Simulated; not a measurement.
# C₃H₁₀BGaGeSe: a spread of methods and bases

Aim: run C₃H₁₀BGaGeSe under a spread of inputs, and see what each costs and gives.

Computed with an electronic-structure code, Gaussian basis. Level: the settings change from run to run.

### Step 1. The relaxed structure

An earlier PBE0-D4 in a triple-zeta def2 set relaxation fixed the geometry.

SMILES `[BH2][GeH]([Se]C)[C](=C)[GaH2]`, 17 atoms, charge 0, spin multiplicity 1.

Atoms are counted from 1 here; the program's logs count them from 0.

Bond lengths: B1–Ge2 2.050 Å, B1–H8 1.193 Å, B1–H9 1.194 Å, Ge2–Se3 2.426 Å, Ge2–C5 1.949 Å, Ge2–H10 1.540 Å, Se3–C4 1.955 Å, C4–H11 1.088 Å, C4–H12 1.089 Å, C4–H13 1.087 Å, C5–C6 1.330 Å, C5–Ga7 2.014 Å, C6–H14 1.090 Å, C6–H15 1.090 Å, Ga7–H16 1.575 Å, Ga7–H17 1.573 Å. Angles: Ge2–B1–H8 121.8°, Ge2–B1–H9 119.3°, H8–B1–H9 118.8°, B1–Ge2–Se3 112.8°, B1–Ge2–C5 117.3°, B1–Ge2–H10 115.0°, Se3–Ge2–C5 92.5°, Se3–Ge2–H10 102.8°, C5–Ge2–H10 113.2°, Ge2–Se3–C4 95.9°, Se3–C4–H11 106.9°, Se3–C4–H12 109.9°, Se3–C4–H13 109.4°, H11–C4–H12 109.4°, H11–C4–H13 110.3°, H12–C4–H13 110.9°, Ge2–C5–C6 124.8°, Ge2–C5–Ga7 103.0° and more.

Coordinates:

```xyz
17
charge 0, multiplicity 1
B    -2.5040    0.7374    0.3438
Ge   -0.5324    0.9966    0.8416
Se    0.4593   -0.9924    1.8137
C    -0.2916   -2.2464    0.5150
C     0.7607    1.0313   -0.6158
C     0.5384    1.5581   -1.8164
Ga    2.2990   -0.0408    0.1183
H    -3.0326   -0.3306    0.4031
H    -3.1251    1.6631   -0.0848
H    -0.2669    2.0702    1.9140
H     0.3005   -3.1573    0.5766
H    -0.2136   -1.8308   -0.4887
H    -1.3284   -2.4521    0.7703
H    -0.3774    2.0792   -2.0938
H     1.2887    1.5062   -2.6051
H     2.7516   -1.3279   -0.6688
H     3.2738    0.7361    1.0771
```

### Step 2. BHLYP/pcseg-2

in.yaml reads:

```yaml
crystal:
  periodic: [false, false, false]
  atoms:
    - {symbol: B, position_ang: [-2.504032, 0.737392, 0.343838]}
    - {symbol: Ge, position_ang: [-0.532401, 0.996636, 0.841565]}
    - {symbol: Se, position_ang: [0.459319, -0.992398, 1.813728]}
    - {symbol: C, position_ang: [-0.291590, -2.246403, 0.514982]}
    - {symbol: C, position_ang: [0.760739, 1.031320, -0.615799]}
    - {symbol: C, position_ang: [0.538384, 1.558139, -1.816414]}
    - {symbol: Ga, position_ang: [2.299025, -0.040797, 0.118294]}
    - {symbol: H, position_ang: [-3.032636, -0.330584, 0.403075]}
    - {symbol: H, position_ang: [-3.125111, 1.663130, -0.084820]}
    - {symbol: H, position_ang: [-0.266923, 2.070154, 1.913992]}
    - {symbol: H, position_ang: [0.300505, -3.157273, 0.576571]}
    - {symbol: H, position_ang: [-0.213606, -1.830822, -0.488748]}
    - {symbol: H, position_ang: [-1.328390, -2.452094, 0.770252]}
    - {symbol: H, position_ang: [-0.377400, 2.079206, -2.093770]}
    - {symbol: H, position_ang: [1.288717, 1.506214, -2.605115]}
    - {symbol: H, position_ang: [2.751575, -1.327892, -0.668798]}
    - {symbol: H, position_ang: [3.273813, 0.736073, 1.077136]}
basis:
  gaussian: {orbitals: pcseg-2}
hamiltonian: {xc: {name: BHLYP}}
```

The run is started by

```bash
$ dft run in.yaml --threads 4 --pin off --events-out ev --progress --plain --max-ram 66560MiB --backend cuda --devices 0, --max-vram 37GiB
```

Log:

```text
Functional definition: BHLYP
  name "BHLYP"
  cite "Becke, J. Chem. Phys. 98, 1372 (1993) doi:10.1063/1.464304"
  cite "Becke, Phys. Rev. A 38, 3098 (1988) doi:10.1103/PhysRevA.38.3098"
  cite "Lee, Yang & Parr, Phys. Rev. B 37, 785 (1988) doi:10.1103/PhysRevB.37.785"
  parameter a = 0.5
  exchange = (1 - a)*b88_x + a*exact_x
  correlation = lyp_c
2610 factors; their error is unknown
mean field evaluation 1: about -178184.5614 eV, gradient 6.1e1 eV
mean field evaluation 2: about -178181.8745 eV, gradient 6.6e1 eV
mean field evaluation 4: about -178193.3936 eV, gradient 4.7e0 eV
mean field evaluation 8: about -178193.4495 eV, gradient 7.8e-2 eV
mean field evaluation 16: about -178194.9953 eV, gradient 3.0e-4 eV
mean field -178194.99529161 eV, -6548.5452920608 hartree, gradient 3.0e-5 eV, S^2 0.000000; 0 other end points of the search recorded, 0 dependent functions left out
reference -178194.99555979 eV, -6548.5453019163 hartree; 65, 65 occupied and 324, 324 virtual orbitals, 2610 factors
Total energy: -178194.99555979 eV, -6548.5453019163 hartree
```

Wall time 5.5 s (1 × H100 (card shared with other runs) with 4 threads of AMD EPYC 7R13, shared host); peak host memory 0.89 GiB.

### Step 3. revPBE0/ANO-RCC-VTZP

This run has unrestricted orbitals, D4 dispersion.

Changes to in.yaml since step 2:

```diff
@@ -21,3 +21,4 @@
 basis:
-  gaussian: {orbitals: pcseg-2}
-hamiltonian: {xc: {name: BHLYP}}
+  gaussian: {orbitals: ANO-RCC-VTZP}
+magnetization: {spin_polarized: true, initial_magnetization: 0}
+hamiltonian: {xc: {name: revPBE0}, dispersion: d4}
```

Launched as before.

Log, shortened:

```text
Functional definition: revPBE0
  name "revPBE0"
  cite "Zhang & Yang, Phys. Rev. Lett. 80, 890 (1998) doi:10.1103/PhysRevLett.80.890"
  cite "Adamo & Barone, J. Chem. Phys. 110, 6158 (1999) doi:10.1063/1.478522"
  cite "Perdew, Burke & Ernzerhof, Phys. Rev. Lett. 77, 3865 (1996) doi:10.1103/PhysRevLett.77.3865"
[...]
3037 factors; their error is unknown
[...]
mean field -180067.90734704 eV, -6617.3735405924 hartree, gradient 2.0e-5 eV, S^2 0.000000; 0 other end points of the search recorded, 0 dependent functions left out
reference -180067.90743337 eV, -6617.3735437651 hartree; 65, 65 occupied and 324, 324 virtual orbitals, 3037 factors
Total energy: -180069.21530302 eV, -6617.4216070882 hartree
Relativity: scalar
```

Wall time 14 s (1 × H100 (card shared with other runs) with 4 threads of AMD EPYC 7R13, shared host); peak host memory 1.2 GiB.

⟨S²⟩ 0.000.

### Step 4. B3LYP5/aug-pcseg-2

This run has atoms shaken by 0.15 Å, finite nuclei.

in.yaml reads:

```yaml
crystal:
  periodic: [false, false, false]
  atoms:
    - {symbol: B, position_ang: [-2.524625, 1.153132, 0.153848]}
    - {symbol: Ge, position_ang: [-0.703346, 0.985838, 0.953485]}
    - {symbol: Se, position_ang: [0.509206, -1.285933, 1.704820]}
    - {symbol: C, position_ang: [-0.455249, -2.040586, 0.309692]}
    - {symbol: C, position_ang: [0.742814, 0.961411, -0.648022]}
    - {symbol: C, position_ang: [0.658918, 1.647860, -1.839727]}
    - {symbol: Ga, position_ang: [2.238446, 0.072671, 0.290826]}
    - {symbol: H, position_ang: [-3.157110, -0.386106, 0.582722]}
    - {symbol: H, position_ang: [-2.911716, 1.762464, -0.133220]}
    - {symbol: H, position_ang: [-0.454860, 2.181091, 1.694555]}
    - {symbol: H, position_ang: [0.338738, -3.306828, 0.553437]}
    - {symbol: H, position_ang: [-0.048295, -2.021302, -0.394716]}
    - {symbol: H, position_ang: [-1.514382, -2.373380, 0.865836]}
    - {symbol: H, position_ang: [-0.607872, 1.966540, -2.273781]}
    - {symbol: H, position_ang: [1.145242, 1.629635, -2.558272]}
    - {symbol: H, position_ang: [2.580263, -1.378181, -0.478215]}
    - {symbol: H, position_ang: [3.075155, 0.585816, 0.898809]}
basis:
  gaussian: {orbitals: aug-pcseg-2, nuclear_model: gaussian}
hamiltonian: {xc: {name: B3LYP5}}
```

Same command.

Log, shortened:

```text
Functional definition: B3LYP5
  name "B3LYP5"
  cite "Stephens, Devlin, Chabalowski & Frisch, J. Phys. Chem. 98, 11623 (1994) doi:10.1021/j100096a001"
  cite "Becke, Phys. Rev. A 38, 3098 (1988) doi:10.1103/PhysRevA.38.3098"
  cite "Lee, Yang & Parr, Phys. Rev. B 37, 785 (1988) doi:10.1103/PhysRevB.37.785"
  cite "Vosko, Wilk & Nusair, Can. J. Phys. 58, 1200 (1980) doi:10.1139/p80-159"
[...]
2800 factors; their error is unknown
[...]
mean field -178172.58942428 eV, -6547.7218916235 hartree, gradient 3.6e-5 eV, S^2 0.000000; 0 other end points of the search recorded, 0 dependent functions left out
reference -178172.58985755 eV, -6547.7219075458 hartree; 65, 65 occupied and 526, 526 virtual orbitals, 2800 factors
Total energy: -178172.58985755 eV, -6547.7219075458 hartree
```

It took 12 s on 1 × H100 (card shared with other runs) with 4 threads of AMD EPYC 7R13, shared host; peak host memory 1.1 GiB.

### Step 5. wB97X/cc-pVDZ

Options: atoms shaken by 0.03 Å.

in.yaml reads:

```yaml
crystal:
  periodic: [false, false, false]
  atoms:
    - {symbol: B, position_ang: [-2.480431, 0.817962, 0.346301]}
    - {symbol: Ge, position_ang: [-0.538366, 1.006067, 0.829851]}
    - {symbol: Se, position_ang: [0.457842, -1.018586, 1.853999]}
    - {symbol: C, position_ang: [-0.264015, -2.231648, 0.520857]}
    - {symbol: C, position_ang: [0.706905, 1.102865, -0.586631]}
    - {symbol: C, position_ang: [0.491968, 1.562746, -1.807644]}
    - {symbol: Ga, position_ang: [2.313553, -0.114392, 0.156617]}
    - {symbol: H, position_ang: [-3.025073, -0.329661, 0.397328]}
    - {symbol: H, position_ang: [-3.167010, 1.683934, -0.120556]}
    - {symbol: H, position_ang: [-0.256118, 2.086088, 2.023300]}
    - {symbol: H, position_ang: [0.279837, -3.147659, 0.591901]}
    - {symbol: H, position_ang: [-0.212424, -1.838315, -0.446461]}
    - {symbol: H, position_ang: [-1.371995, -2.443126, 0.726036]}
    - {symbol: H, position_ang: [-0.324667, 2.115487, -2.047874]}
    - {symbol: H, position_ang: [1.306989, 1.486904, -2.659084]}
    - {symbol: H, position_ang: [2.804727, -1.298134, -0.618086]}
    - {symbol: H, position_ang: [3.250708, 0.731422, 1.119387]}
basis:
  gaussian: {orbitals: cc-pVDZ}
hamiltonian: {xc: {name: wB97X}}
```

The run is started by

```bash
$ dft run in.yaml --threads 4 --pin off --events-out ev --progress --plain --max-ram 66560MiB --backend cpu
```

Log, shortened:

```text
Functional definition: wB97X
  name "wB97X"
  cite "Chai & Head-Gordon, J. Chem. Phys. 128, 084106 (2008) doi:10.1063/1.2834918"
  cite "Becke, J. Chem. Phys. 107, 8554 (1997) doi:10.1063/1.475007"
[...]
  # The coefficients of nought are those of the uniform gas.
[...]
      + exact_x_lr(omega)
[...]
      + integral(e_c_pw_opposite_spin*poly(b97_u_opposite, 1, cos1, cos2, cos3, cos4))
1931 factors; integrals over basis functions are off by at most 1.3e-3 eV
586 factors; integrals over basis functions are off by at most 6.6e-6 eV
[...]
mean field -178194.16457025 eV, -6548.5147636138 hartree, gradient 4.2e-5 eV, S^2 0.000000; 0 other end points of the search recorded, 0 dependent functions left out
reference -178194.16452639 eV, -6548.5147620021 hartree; 65, 65 occupied and 122, 122 virtual orbitals, 1931 factors
Total energy: -178194.16452639 eV, -6548.5147620021 hartree
```

Wall time 13 s (4 threads of AMD EPYC 7R13, shared host); peak memory 1.1 GiB.

### Step 6. revPBE/6-31G

Set apart from the defaults: charge +1, multiplicity 2, atoms shaken by 0.15 Å.

in.yaml reads:

```yaml
crystal:
  periodic: [false, false, false]
  atoms:
    - {symbol: B, position_ang: [-2.725653, 0.601254, 0.623363]}
    - {symbol: Ge, position_ang: [-0.407871, 1.008081, 1.091644]}
    - {symbol: Se, position_ang: [0.248401, -0.900848, 1.997922]}
    - {symbol: C, position_ang: [-0.304154, -2.141748, 0.385334]}
    - {symbol: C, position_ang: [0.421381, 1.013612, -0.575107]}
    - {symbol: C, position_ang: [0.593282, 1.686479, -1.713038]}
    - {symbol: Ga, position_ang: [2.188116, -0.078460, 0.141004]}
    - {symbol: H, position_ang: [-3.104792, -0.764475, 0.405761]}
    - {symbol: H, position_ang: [-2.983419, 1.676221, -0.100761]}
    - {symbol: H, position_ang: [-0.497335, 2.020830, 2.075662]}
    - {symbol: H, position_ang: [0.305286, -3.086538, 0.705184]}
    - {symbol: H, position_ang: [-0.309029, -1.714576, -0.549532]}
    - {symbol: H, position_ang: [-1.293311, -2.745519, 0.926255]}
    - {symbol: H, position_ang: [-0.535700, 2.190147, -2.061218]}
    - {symbol: H, position_ang: [1.307375, 1.377214, -2.655132]}
    - {symbol: H, position_ang: [2.633723, -1.213859, -0.855011]}
    - {symbol: H, position_ang: [3.242320, 0.720412, 1.002286]}
basis:
  gaussian: {orbitals: 6-31G}
total_charge: 1
magnetization: {spin_polarized: true, initial_magnetization: 1}
hamiltonian: {xc: {name: revPBE}}
output: {forces: true}
```

Same command.

Log, shortened:

```text
Functional definition: revPBE
  name "revPBE"
  cite "Zhang & Yang, Phys. Rev. Lett. 80, 890 (1998) doi:10.1103/PhysRevLett.80.890"
  cite "Perdew, Burke & Ernzerhof, Phys. Rev. Lett. 77, 3865 (1996) doi:10.1103/PhysRevLett.77.3865"
[...]
2103 factors; their error is unknown
[...]
mean field -178138.35013893 eV, -6546.4636210952 hartree, gradient 6.2e-5 eV, S^2 0.757208; 4 other end points of the search recorded, 0 dependent functions left out
[...]
reference -178138.35021077 eV, -6546.4636237352 hartree; 65, 64 occupied and 78, 79 virtual orbitals, 2103 factors
Total energy: -178138.35021077 eV, -6546.4636237352 hartree
Atom 0 at    -2.725653     0.601254     0.623363 Å, force     0.596675    -1.122622    -2.759716 eV/Å
Atom 1 at    -0.407871     1.008081     1.091644 Å, force    -3.481829     0.585281    -1.922275 eV/Å
[...]
Atom 7 at    -3.104792    -0.764475     0.405761 Å, force     0.533300     3.137572     0.900903 eV/Å
Atom 8 at    -2.983419     1.676221    -0.100761 Å, force    -0.250962    -1.592399     1.450942 eV/Å
Atom 9 at    -0.497335     2.020830     2.075662 Å, force     0.384262     2.119166     1.663790 eV/Å
Atom 10 at     0.305286    -3.086538     0.705184 Å, force     0.278751     1.702084    -1.697139 eV/Å
Atom 11 at    -0.309029    -1.714576    -0.549532 Å, force    -0.107702     0.832227    -2.437859 eV/Å
Atom 12 at    -1.293311    -2.745519     0.926255 Å, force     1.487876     2.423810    -2.275465 eV/Å
Atom 13 at    -0.535700     2.190147    -2.061218 Å, force     3.191541    -0.700169     0.314190 eV/Å
Atom 14 at     1.307375     1.377214    -2.655132 Å, force    -1.315794     1.216637     2.450855 eV/Å
Atom 15 at     2.633723    -1.213859    -0.855011 Å, force    -0.392936    -0.088608     0.016335 eV/Å
Atom 16 at     3.242320     0.720412     1.002286 Å, force    -0.383143     0.174265     0.056282 eV/Å
Dipole moment:    -0.786549     0.160443    -0.502379 e Å
```

It took 8.5 s on 4 threads of AMD EPYC 7R13, shared host; peak memory 0.36 GiB.

Largest force 9.113 eV/Å, ⟨S²⟩ 0.757.

(Part 1 of 2 ends here.)
